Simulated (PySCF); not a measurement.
# HBr: from the state search to spectroscopic constants

Aim: find the lowest electronic state of HBr, scan its bond at several levels of theory, and get bond length, wavenumber and dissociation energy from each curve.

Method: H def2-TZVPPD, Br def2-TZVPPD, no relativity; program: PySCF 2.14.0.

## (1) The job

A driver script around PySCF takes these settings:

- atoms: H, Br
- charge: 0
- basis: H def2-TZVPPD, Br def2-TZVPPD
- Hamiltonian: no relativity
- basis functions: 74
- electrons treated: 36
- masses in u: 1.0078, 78.9183
- levels: PBE0, PBE, r²SCAN, B3LYP, M06-2X, TPSSh, LDA, r²SCAN0, LC-ωPBE, HF, MP2, SCS-MP2, CCSD, CCSD(T)
- grid: 80 radial by 434 angular points
- occupations: held fixed by the projection of orbital angular momentum
- dissociation limit: H + Br, each in its ground configuration
- starting distance in angstrom: 1.435
- values of 2S to try: 0, 2

Launch:

```
OMP_NUM_THREADS=1 python dia.py task.json out
```

The runs that follow: PBE0 along the bond; Excited determinants; PBE (GGA); r²SCAN (meta-GGA); B3LYP; M06-2X (hybrid meta-GGA); TPSSh; LDA; r²SCAN0 (hybrid meta-GGA); LC-ωPBE (range-separated hybrid); RHF (mean field); Adding correlation.

What does the calculation give? Wanted: for each run, Re; ωe; De; μ.

**Answer**, as computed:

Lowest PBE0 solution found, without spin–orbit coupling: ¹Σ⁺ (singlet), closed shell. The other levels ran on it alone.

```
      level    Re (Å)  ωe (cm⁻¹)  De (eV)  μ (D)
        RHF     1.407       2797     2.83  -0.95
    RHF-MP2     1.409       2743     4.01    n/a
RHF-SCS-MP2     1.411       2724     4.00    n/a
   RHF-CCSD     1.413       2695     3.96    n/a
RHF-CCSD(T)     1.415       2676     4.02    n/a
        LDA     1.431       2583     4.63  -0.89
        PBE     1.432       2577     4.05  -0.83
     r²SCAN     1.420       2652     4.06  -0.88
      TPSSh     1.422       2642     4.10  -0.85
      B3LYP     1.424       2624     4.00  -0.84
       PBE0     1.420       2672     3.98  -0.87
    r²SCAN0     1.413       2712     3.99  -0.90
     M06-2X     1.420       2680     3.90  -0.88
    LC-ωPBE     1.413       2746     3.89  -0.91
   measured  1.414435   2648.975      n/a    n/a
```

De is counted to H + Br in their ground configurations. A positive dipole means H(−)Br(+).

Measured values: Huber and Herzberg, Constants of Diatomic Molecules, 1979.

Differences from the measured constants:

```
      level  Re (mÅ)  ωe (%)
        RHF       -7    +5.6
    RHF-MP2       -6    +3.5
RHF-SCS-MP2       -4    +2.8
   RHF-CCSD       -1    +1.7
RHF-CCSD(T)       +1    +1.0
        LDA      +16    -2.5
        PBE      +18    -2.7
     r²SCAN       +6    +0.1
      TPSSh       +8    -0.3
      B3LYP      +10    -0.9
       PBE0       +6    +0.9
    r²SCAN0       -1    +2.4
     M06-2X       +6    +1.2
    LC-ωPBE       -2    +3.7
```

In words: Against the measured constants, the bond length is nearest at RHF-CCSD and RHF-CCSD(T) and r²SCAN0 (1 mÅ off) and farthest at PBE (+18 mÅ); the wavenumber is nearest at r²SCAN (+0.1 %) and farthest at RHF (+5.6 %). Hartree–Fock falls on the short and stiff side, its usual fault. PBE has the long and soft bond that GGAs tend to give. Among the levels with a De in the table, it runs from 2.83 eV (RHF) to 4.63 eV (LDA).

Correlated steps freeze 9 core orbitals.

**Sources of the measured values.**

From Huber and Herzberg, Constants of Diatomic Molecules, 1979, for the gas: bond length Re 1.41444 Å; harmonic wavenumber ωe 2648.97 cm⁻¹.
